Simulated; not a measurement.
# Re3RuAu: what a guessed cell relaxes into, part 3 of 3

Aim: relax a trial structure of Re3RuAu and see where it ends.

DFT PBE, scalar-relativistic, plane waves, PAW. The steps go on from the part before.

### 4 Spin check on a coarse mesh

The input, input.yaml:

```yaml
crystal:
  lattice:
    - [4.6253637415, 0.0, 0.0]
    - [0.0, 4.6253637415, 0.0]
    - [0.0, 0.0, 4.6253637415]
  atoms:
    - { symbol: Re, position: [0.5, 0.0, 0.0], spin: 1.0 }
    - { symbol: Re, position: [0.0, 0.0, 0.5], spin: 1.0 }
    - { symbol: Re, position: [0.0, 0.5, 0.0], spin: 1.0 }
    - { symbol: Ru, position: [0.0, 0.0, 0.0], spin: 1.0 }
    - { symbol: Au, position: [0.5, 0.5, 0.5] }
basis:
  ecutwfc: 420
kpoints:
  mp_grid: { grid: [4, 4, 4] }
hamiltonian:
  xc: pbe
scf:
  occupations: { method: gaussian, width: 0.1 }
  lower_state_search: "off"
output:
  forces: true
  stress: true
  eigenvalues: true
  populations: true
magnetization:
  spin_polarized: true
```

Started as:

```console
$ dft run input.yaml --threads 1 --pin off --max-ram 2560MiB --backend cpu --events-out ev --progress --plain --runs-dir out
```

Output, shortened:

```text
[...]
SCF converged after 17 iterations
Magnetization: 2.1150 μB (41.0575 up, 38.9425 down)
Absolute magnetization: 2.1891 μB (∫|ρ↑−ρ↓|, with the PAW one-centre terms)
Spin contamination: 0.0182 ħ² per cell (⟨S²⟩ above its minimum at these occupations)
[...]
        0.000000       1.460796      -0.000000
        0.000000       0.000000       1.460796
  P = ⅓ Tr σ = 1.4608 GPa (14.608 kbar)
--- Band table (eV; the first three rows and the last of 20) ---
[...]
--- Löwdin populations: 5 sites ---
  site symbol       q [e]    m [muB]
     0     Re     14.8493     0.6934
     1     Re     14.8493     0.6934
     2     Re     14.8493     0.6934
     3     Ru     16.1019     0.0372
     4     Au     18.7241     0.0282
  spilling = 0.007826 (of n_electrons = 80.000000)
```

Wall time 5.1 s (1 thread of Intel Xeon 6975P-C (Granite Rapids), shared host); peak memory 0.53 GiB.

Site by site:

```tsv
atom	moment in the atom's sphere (μB)	Löwdin electrons
Re1	0.47	14.85
Re2	0.47	14.85
Re3	0.47	14.85
Ru4	0.04	16.10
Au5	0.06	18.72
```

The Löwdin counts miss 0.63 of the 80 electrons, which the atomic orbitals do not span, so they are no charges.

The same cell is solved with trial moments on Re and Ru. The largest site moment that stays is 0.47 μB and the cell's total 2.12 μB. The workflow keeps spin only above 0.25 μB on a site, so spin is kept from here on.

### 5 Final relaxation

The end of the coarse run is made exact in the group found at a tolerance of 0.06 Å and reduced to its primitive cell, now 5 atoms.

The input, input.yaml:

```yaml
crystal:
  lattice:
    - [4.6253637415, 0.0, 0.0]
    - [0.0, 4.6253637415, 0.0]
    - [0.0, 0.0, 4.6253637415]
  atoms:
    - { symbol: Re, position: [0.5, 0.0, 0.0], spin: 0.52 }
    - { symbol: Re, position: [0.0, 0.0, 0.5], spin: 0.52 }
    - { symbol: Re, position: [0.0, 0.5, 0.0], spin: 0.52 }
    - { symbol: Ru, position: [0.0, 0.0, 0.0] }
    - { symbol: Au, position: [0.5, 0.5, 0.5] }
basis:
  ecutwfc: 420
kpoints:
  mp_grid: { grid: [8, 8, 8] }
hamiltonian:
  xc: pbe
scf:
  occupations: { method: gaussian, width: 0.1 }
output:
  forces: true
  stress: true
  eigenvalues: true
  populations: true
magnetization:
  spin_polarized: true
relax:
  adjacent_minimum: "off"
  f_tol: 0.01
  max_steps: 80
  cell: { stress_tol: 0.05 }
```

Started as:

```console
$ dft run input.yaml --threads 1 --pin off --max-ram 2560MiB --backend cpu --events-out ev --progress --plain --runs-dir out
```

Output, shortened:

```text
Warning: RAYON_NUM_THREADS=1 ignored (pool sized by the plan → 1); use --threads N
[...]
[... 5 set-up lines as earlier in the session ...]
[...]
Crystal: 5 atoms, lattice volume = 98.955 Å³
[...]
    - [0.0, 0.0, 4.6253637415]
  atoms:
    - { symbol: Re, position: [0.5, 0.0, 0.0] }
    - { symbol: Re, position: [0.0, 0.0, 0.5] }
    - { symbol: Re, position: [0.0, 0.5, 0.0] }
    - { symbol: Ru, position: [0.0, 0.0, 0.0] }
    - { symbol: Au, position: [0.5, 0.5, 0.5] }
--- Löwdin populations: 5 sites ---
  site symbol       q [e]    m [muB]
     0     Re     14.8488     0.2370
     1     Re     14.8488     0.2370
     2     Re     14.8488     0.2370
     3     Ru     16.1015    -0.0055
     4     Au     18.6972     0.0077
  spilling = 0.008185 (of n_electrons = 80.000000)
```

It took 25 s on 1 thread of Intel Xeon 6975P-C (Granite Rapids), shared host; peak memory 0.68 GiB.

The steps of the relaxation:

```
step  energy from step 1 (eV/cell)  largest force component (eV/Å)  pressure (GPa)  volume (Å³)
   1                        0.0000                          0.0000            0.00        98.96
   2                        0.0000                          0.0000            0.00        98.96
```

Step 1 is the start. Step 2 repeats the geometry before it on a plane-wave basis chosen anew for that cell, so its energy need not be comparable with the rows above.

|  | before | after | change |
| --- | --- | --- | --- |
| a (Å) | 4.625 | 4.625 | 0.0 % |
| b (Å) | 4.625 | 4.625 | 0.0 % |
| c (Å) | 4.625 | 4.625 | 0.0 % |
| volume (Å³/atom) | 19.79 | 19.79 | 0.0 % |
| shortest distance (Å) | 2.313 | 2.313 | 0.0 % |
| space group (0.01 Å) | Pm-3m | Pm-3m | same |

Forces and stress were held to the start's 48 operations: a distortion of lower symmetry was not tested.

Site by site:

```tsv
atom	moment in the atom's sphere (μB)	Löwdin electrons
Re1	0.16	14.85
Re2	0.16	14.85
Re3	0.16	14.85
Ru4	0.00	16.10
Au5	0.02	18.70
```

The Löwdin counts miss 0.65 of the 80 electrons, which the atomic orbitals do not span, so they are no charges.

### 6 A run with other settings

input.yaml: that of step 5 with these lines changed.

```diff
@@ -19,13 +19,9 @@
   occupations: { method: gaussian, width: 0.1 }
+  max_iter: 50
 output:
   forces: true
+  eigenvalues: true
   stress: true
-  eigenvalues: true
-  populations: true
 magnetization:
   spin_polarized: true
-relax:
-  adjacent_minimum: "off"
-  f_tol: 0.01
-  max_steps: 80
-  cell: { stress_tol: 0.05 }
+  initial_magnetization: 40
```

Started as:

```console
$ dft run input.yaml --threads 1 --pin off --max-ram 2560MiB --backend cpu --events-out ev --progress --plain --runs-dir out
```

Output, shortened:

```text
Warning: where an SCF of this run starts from atoms to list the orders of its open shells, Ru (site 3, from 0) starts with 3.00 μB on its 4d shell and 1.00 μB on its 5s shell, in the place of the 19.22 μB that the deck gives it: its open shells can hold no more by Hund's first rule. To [...]
Warning: RAYON_NUM_THREADS=1 ignored (pool sized by the plan → 1); use --threads N
[...]
[... 3 set-up lines as earlier in the session ...]
[...]
Entropy (-TS):   -0.047101 eV (-9.420 meV/atom)
Fermi energy:    16.800130 eV
[...]
--- Forces (eV/Å), atoms counted from 1 ---
  atom   1  Re    -0.00000000    -0.00000000    -0.00000000
  atom   2  Re     0.00000000     0.00000000     0.00000000
  atom   3  Re     0.00000000     0.00000000    -0.00000000
  atom   4  Ru    -0.00000000    -0.00000000    -0.00000000
  atom   5  Au     0.00000000    -0.00000000     0.00000000
[...]
--- Stress (GPa, compression-positive) ---
        0.001473      -0.000000       0.000000
        0.000000       0.001473       0.000000
        0.000000       0.000000       0.001473
  P = ⅓ Tr σ = 0.0015 GPa (0.015 kbar)
--- Band table (eV; the first three rows and the last of 70) ---
[...]
```

Run time: 24 s. Hardware: 1 thread of Intel Xeon 6975P-C (Granite Rapids), shared host; peak memory 0.73 GiB.

### 7 Checking the result

The program finished normally, with warnings (given moment on shells, seeded moment not kept). Its log warns: «where an SCF of this run starts from atoms to list the orders of its open shells, Ru (site 3, from 0) starts with 3.00 μB on its 4d shell and 1.00 μB on its 5s shell ...»

In the input, magnetization.initial_magnetization is 40. A typed moment is only a start; here the run ends at the energy of the run without it (within 1 meV an atom), so the result stands.

No remedy is needed.

```tsv
run	ending	energy change	pressure (GPa)	gap (eV)	abs. moment (μB)	force (eV/Å)	cycles	time
step 5	converged	0	0.0	0.00	0.75	0.00	-	25 s
altered	converged	0.0 meV/atom	0.0	0.00	0.75	0.00	16	24 s
```

The changed input (spin start) leaves the energy the same to the digits printed.

### 8 Results

What follows sums up all 3 parts. Changes of volume or cell count from the first structure of part 1.

```
                              quantity                                                                      value
symmetry at the end (tolerance 0.05 Å)                                                space group Pm-3m (No. 221)
                     conventional cell  a = 4.625 Å, b = 4.625 Å, c = 4.625 Å, α = 90.00°, β = 90.00°, γ = 90.00°
                                volume                                                              19.79 Å³/atom
              energy over the elements                                                              +2.18 eV/atom
                       gap on the mesh                                                               none (metal)
                          total moment                                                               0.70 μB/cell
```

What this shows: The symmetry goes from space group Fm-3m (No. 225) to space group Pm-3m (No. 221), and the volume per atom grows by 3.1 % from the first guess. The formation energy is positive, so the separate elements lie lower. No finished test with a distortion of lower symmetry is shown, so the end may be a saddle point. The runs treat Au, Re without spin-orbit coupling. Other magnetic orders were not searched.
